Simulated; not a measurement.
# H₄OSiZn: single points with varied inputs, part 2 of 2

Gaussian basis; the settings change from run to run. The steps go on from the part before.

### 7 revPBE0/def2-TZVPD

Options: atoms shaken by 0.15 Å, D3(BJ) with three-body dispersion, the search for lower states set to off.

The input, in.yaml:

```yaml
crystal:
  periodic: [false, false, false]
  atoms:
    - {symbol: O, position_ang: [-1.655061, -2.096491, -0.114710]}
    - {symbol: Zn, position_ang: [-0.728311, -0.753822, -0.202681]}
    - {symbol: Si, position_ang: [1.024707, 0.911736, 0.193179]}
    - {symbol: H, position_ang: [-2.557761, -2.309823, -0.309004]}
    - {symbol: H, position_ang: [2.189663, 0.791494, -0.850923]}
    - {symbol: H, position_ang: [1.249969, 1.333466, 1.406752]}
    - {symbol: H, position_ang: [0.080289, 2.552218, -0.551783]}
basis:
  gaussian: {orbitals: def2-TZVPD}
hamiltonian: {xc: {name: revPBE0}, dispersion: d3bjatm}
scf: {lower_state_search: off}
```

Run with:

```console
> dft run in.yaml --threads 2 --pin off --events-out ev --progress --plain --max-ram 4352MiB
```

Output:

```text
Functional definition: revPBE0
  name "revPBE0"
  cite "Zhang & Yang, Phys. Rev. Lett. 80, 890 (1998) doi:10.1103/PhysRevLett.80.890"
  cite "Adamo & Barone, J. Chem. Phys. 110, 6158 (1999) doi:10.1063/1.478522"
  cite "Perdew, Burke & Ernzerhof, Phys. Rev. Lett. 77, 3865 (1996) doi:10.1103/PhysRevLett.77.3865"
  parameter a = 0.25
  parameter kappa = 1.245
  parameter beta = 0.06672455060314922
  exchange = (1 - a)*pbe_x(kappa = kappa, mu = beta*pi^2/3) + a*exact_x
  correlation = pbe_c(beta = beta)
these checks for a lower state are left out or cut short: stability, starts, cluster_reference, orbital_swaps, neighbouring_geometries, increment
1221 factors; their error is unknown
mean field evaluation 1: about -58395.7675 eV, gradient 6.8e1 eV
mean field evaluation 2: about -58352.5827 eV, gradient 1.6e2 eV
mean field evaluation 4: about -58402.3796 eV, gradient 2.1e1 eV
mean field evaluation 8: about -58402.7326 eV, gradient 1.4e-1 eV
mean field evaluation 16: about -58402.8386 eV, gradient 4.3e-5 eV
mean field -58402.83856607 eV, -2146.2647304374 hartree, gradient 1.3e-6 eV, S^2 0.000000; 0 other end points of the search recorded, 0 dependent functions left out
reference -58402.83862754 eV, -2146.2647326963 hartree; 28, 28 occupied and 142, 142 virtual orbitals, 1221 factors
Total energy: -58403.11314912 eV, -2146.2748211783 hartree
Checks for a lower state left out: stability, starts, cluster_reference, orbital_swaps, neighbouring_geometries, increment
```

It took 3.3 s on 2 threads of AMD EPYC 7R43, shared host.

### 8 RPA/x2c-TZVPPall

Set apart from the defaults: a point charge of 0.50 e beside it.

The input, in.yaml:

```yaml
crystal:
  periodic: [false, false, false]
  atoms:
    - {symbol: O, position_ang: [-1.553243, -2.295047, -0.125978]}
    - {symbol: Zn, position_ang: [-0.546786, -0.825187, -0.042941]}
    - {symbol: Si, position_ang: [0.903386, 1.008898, 0.063636]}
    - {symbol: H, position_ang: [-2.504712, -2.187179, -0.153909]}
    - {symbol: H, position_ang: [2.075944, 0.823447, -0.835024]}
    - {symbol: H, position_ang: [1.416873, 1.215754, 1.445943]}
    - {symbol: H, position_ang: [0.208537, 2.259313, -0.351727]}
basis:
  gaussian: {orbitals: x2c-TZVPPall, point_charges: [{charge: 0.50, position_ang: [4.839, -0.889, 0.827]}]}
hamiltonian: {xc: {name: HF}}
correlation: {method: rpa}
```

The command is unchanged.

Output:

```text
Functional definition: HF
  name "HF"
  cite "Fock, Z. Phys. 61, 126 (1930) doi:10.1007/BF01340294"
  parent pbe
  exchange = exact_x
  correlation = 0
1203 factors; integrals over basis functions are off by at most 1.2e-3 eV
mean field evaluation 1: about -58801.9162 eV, gradient 4.4e1 eV
mean field evaluation 2: about -58802.1649 eV, gradient 4.4e1 eV
mean field evaluation 4: about -58806.2268 eV, gradient 3.9e0 eV
mean field evaluation 8: about -58806.2932 eV, gradient 6.6e-1 eV
mean field -58806.29424999 eV, -2161.0914533494 hartree, gradient 2.8e-6 eV, S^2 0.000000; 0 other end points of the search recorded, 0 dependent functions left out
11 core orbitals not correlated, not the lowest: weight in the atoms' cores, before any rotation towards them, 1.000 or more for the frozen orbitals, at most 0.000 for the correlated occupied ones
reference -58806.29424999 eV, -2161.0914533494 hartree; 17, 17 occupied and 165, 165 virtual orbitals, 1203 factors
Total energy: -58842.13906513 eV, -2162.4087260093 hartree
Relativity: scalar
```

It took 7.5 s on 2 threads of AMD EPYC 7R43, shared host.

### 9 PBE-QIDH/aug-cc-pVDZ

This run has atoms shaken by 0.08 Å, a grid of angular degree 23.

The input, in.yaml:

```yaml
crystal:
  periodic: [false, false, false]
  atoms:
    - {symbol: O, position_ang: [-1.560481, -2.249711, -0.099838]}
    - {symbol: Zn, position_ang: [-0.449069, -0.781011, 0.038001]}
    - {symbol: Si, position_ang: [0.850146, 1.110652, 0.084082]}
    - {symbol: H, position_ang: [-2.477897, -2.063398, -0.097267]}
    - {symbol: H, position_ang: [2.172798, 0.821802, -0.903154]}
    - {symbol: H, position_ang: [1.499992, 1.159049, 1.485837]}
    - {symbol: H, position_ang: [0.116019, 2.300784, -0.495038]}
basis:
  gaussian: {orbitals: aug-cc-pVDZ, final_grid: {core_spheres: 8, valence_spheres: 7, degree: 23}}
hamiltonian: {xc: {name: PBE-QIDH}}
output: {forces: true}
```

Launched as before.

Output:

```text
Functional definition: PBE-QIDH
  name "PBE-QIDH"
  cite "Brémond, Sancho-García, Pérez-Jiménez & Adamo, J. Chem. Phys. 141, 031101 (2014) doi:10.1063/1.4890314"
  cite "Perdew, Burke & Ernzerhof, Phys. Rev. Lett. 77, 3865 (1996) doi:10.1103/PhysRevLett.77.3865"
  parameter a = 3^(-1/3)
  parameter c = 1/3
  exchange = (1 - a)*pbe_x + a*exact_x
  correlation = (1 - c)*pbe_c + c*(mp2_os + mp2_ss)
1451 factors; integrals over basis functions are off by at most 7.3e-4 eV
mean field evaluation 1: about -58375.8606 eV, gradient 4.9e1 eV
mean field evaluation 2: about -58375.9592 eV, gradient 4.9e1 eV
mean field evaluation 4: about -58380.5124 eV, gradient 3.5e0 eV
mean field evaluation 8: about -58380.5455 eV, gradient 6.3e-1 eV
mean field evaluation 16: about -58380.5462 eV, gradient 8.4e-5 eV
mean field -58380.54615475 eV, -2145.4454994317 hartree, gradient 5.7e-6 eV, S^2 0.000000; 0 other end points of the search recorded, 0 dependent functions left out
11 core orbitals not correlated, not the lowest: weight in the atoms' cores, before any rotation towards them, 1.000 or more for the frozen orbitals, at most 0.000 for the correlated occupied ones
reference -58380.54617712 eV, -2145.4455002537 hartree; 17, 17 occupied and 117, 117 virtual orbitals, 1451 factors
second order -30.61738737 eV of doubles, -0.00000000 eV of singles
the calculation of the forces begins
Total energy: -58390.75197291 eV, -2145.8205563312 hartree
Atom 0 at    -1.560481    -2.249711    -0.099838 Å, force     2.134588     0.747468     0.134973 eV/Å
Atom 1 at    -0.449069    -0.781011     0.038001 Å, force    -1.229572    -1.245223    -0.256539 eV/Å
Atom 2 at     0.850146     1.110652     0.084082 Å, force     2.366058    -0.574468    -0.879006 eV/Å
Atom 3 at    -2.477897    -2.063398    -0.097267 Å, force    -1.247217     0.258342     0.011740 eV/Å
Atom 4 at     2.172798     0.821802    -0.903154 Å, force    -1.797259     0.449604     1.213081 eV/Å
Atom 5 at     1.499992     1.159049     1.485837 Å, force    -0.554104     0.513276    -0.751304 eV/Å
Atom 6 at     0.116019     2.300784    -0.495038 Å, force     0.327507    -0.149000     0.527055 eV/Å
Dipole moment:    -0.068535     0.397865     0.094831 e Å
```

Wall time 16 s (2 threads of AMD EPYC 7R43, shared host); peak memory 0.55 GiB.

Largest force 2.589 eV/Å, dipole 1.99 D.

### 10 r2SCAN0/6-31G*

Set apart from the defaults: density fitting with def2-universal-jkfit, D3(BJ) with three-body dispersion, relativity set to none.

The input, in.yaml:

```yaml
crystal:
  periodic: [false, false, false]
  atoms:
    - {symbol: O, position_ang: [-1.553243, -2.295047, -0.125978]}
    - {symbol: Zn, position_ang: [-0.546786, -0.825187, -0.042941]}
    - {symbol: Si, position_ang: [0.903386, 1.008898, 0.063636]}
    - {symbol: H, position_ang: [-2.504712, -2.187179, -0.153909]}
    - {symbol: H, position_ang: [2.075944, 0.823447, -0.835024]}
    - {symbol: H, position_ang: [1.416873, 1.215754, 1.445943]}
    - {symbol: H, position_ang: [0.208537, 2.259313, -0.351727]}
basis:
  gaussian: {orbitals: "6-31G*", fitting: {mean_field: def2-universal-jkfit}}
hamiltonian: {xc: {name: r2SCAN0}, dispersion: d3bjatm, pseudopotentials: {relativity: none}}
output: {forces: true}
```

The command is unchanged.

Output:

```text
Functional definition: r2SCAN0
  name "r2SCAN0"
  cite "Bursch, Neugebauer, Ehlert & Grimme, J. Chem. Phys. 156, 134105 (2022) doi:10.1063/5.0086040"
  cite "Furness, Kaplan, Ning, Perdew & Sun, J. Phys. Chem. Lett. 11, 8208 (2020) doi:10.1021/acs.jpclett.0c02405"
  cite "Furness, Kaplan, Ning, Perdew & Sun, J. Phys. Chem. Lett. 11, 9248 (2020) doi:10.1021/acs.jpclett.0c03077"
  parent r2scan
  parameter a = 0.25
  parameter k0 = 0.174
  parameter k1 = 0.065
  parameter a1 = 4.9479
  exchange = (1 - a)*r2scan_x(k0 = k0, k1 = k1, a1 = a1) + a*exact_x
  correlation = r2scan_c
541 factors; integrals over basis functions are off by at most 2.5e-1 eV
mean field evaluation 1: about -58391.3499 eV, gradient 5.6e1 eV
mean field evaluation 2: about -58358.9765 eV, gradient 1.3e2 eV
mean field evaluation 4: about -58396.7518 eV, gradient 1.1e1 eV
mean field evaluation 8: about -58396.8654 eV, gradient 5.1e-2 eV
mean field -58396.86541647 eV, -2146.0452212382 hartree, gradient 1.3e-5 eV, S^2 0.000000; 0 other end points of the search recorded, 0 dependent functions left out
the calculation of the forces begins
reference -58396.86542851 eV, -2146.0452216806 hartree; 28, 28 occupied and 50, 50 virtual orbitals, 541 factors
Total energy: -58396.90191396 eV, -2146.0465624961 hartree
Atom 0 at    -1.553243    -2.295047    -0.125978 Å, force     0.526105     0.705564     0.041031 eV/Å
Atom 1 at    -0.546786    -0.825187    -0.042941 Å, force    -0.206187    -0.374309    -0.020451 eV/Å
Atom 2 at     0.903386     1.008898     0.063636 Å, force    -0.330077    -0.399150    -0.019585 eV/Å
Atom 3 at    -2.504712    -2.187179    -0.153909 Å, force    -0.044137     0.007338    -0.001126 eV/Å
Atom 4 at     2.075944     0.823447    -0.835024 Å, force    -0.020232     0.047895     0.041638 eV/Å
Atom 5 at     1.416873     1.215754     1.445943 Å, force     0.009498     0.029945    -0.061443 eV/Å
Atom 6 at     0.208537     2.259313    -0.351727 Å, force     0.065030    -0.017285     0.019936 eV/Å
Dipole moment:    -0.201803     0.244128     0.002279 e Å
```

It took 3.7 s on 2 threads of AMD EPYC 7R43, shared host.

Largest force 0.881 eV/Å, dipole 1.52 D.

### 11 All runs side by side

| level | charge | multiplicity | geometry | functions | energy (eV) | time |
| --- | --- | --- | --- | --- | --- | --- |
| BHLYP/x2c-TZVPPall | 0 | 1 | relaxed | 193 | -58876.019 | 28 s |
| LC-wPBE/def2-SVP | 0 | 1 | relaxed | 83 | -58388.711 | 2.1 s |
| SPW92/x2c-TZVPPall | 0 | 1 | relaxed, point charge | 193 | -58750.028 | 2 s |
| SPW92/cc-pVTZ-DK | 0 | 1 | scaled | 188 | -58750.103 | 2.8 s |
| RPBE/6-31G | 0 | 1 | relaxed | 59 | -58397.413 | 2 s |
| revPBE0/def2-TZVPD | 0 | 1 | shaken | 170 | -58403.113 | 3.3 s |
| RPA/x2c-TZVPPall | 0 | 1 | relaxed, point charge | 193 | -58842.139 | 7.5 s |
| PBE-QIDH/aug-cc-pVDZ | 0 | 1 | shaken | 145 | -58390.752 | 16 s |
| r2SCAN0/6-31G* | 0 | 1 | relaxed | 78 | -58396.902 | 3.7 s |

### 12 Results

What follows sums up all 2 parts.

```
                                         quantity                     value
                                             runs                         9
                                         quickest   SPW92/x2c-TZVPPall, 2 s
                                          slowest  BHLYP/x2c-TZVPPall, 28 s
spread of total energies, same state and geometry                  487.3 eV
                  dipole, same state and geometry            1.48 to 1.57 D
```

In words: Run time spans a factor of 14, from SPW92/x2c-TZVPPall to BHLYP/x2c-TZVPPall. The jobs differ in tasks and options as well as level. The totals spread over 487 eV; they can't be compared across methods or bases. Some of these runs are scalar-relativistic and others not, which shifts the totals of all-electron atoms past neon by eV; core potentials, where a basis has them, take the core out of the total altogether. At the PBE0-D4/def2-TZVP geometry and in the same state, runs without warnings or point charges leave forces up to 1.29 eV/Å (RPBE/6-31G), against 2.6 eV/Å where the atoms were moved. At that geometry and state the dipole changes by 6 % between the lowest and highest value.
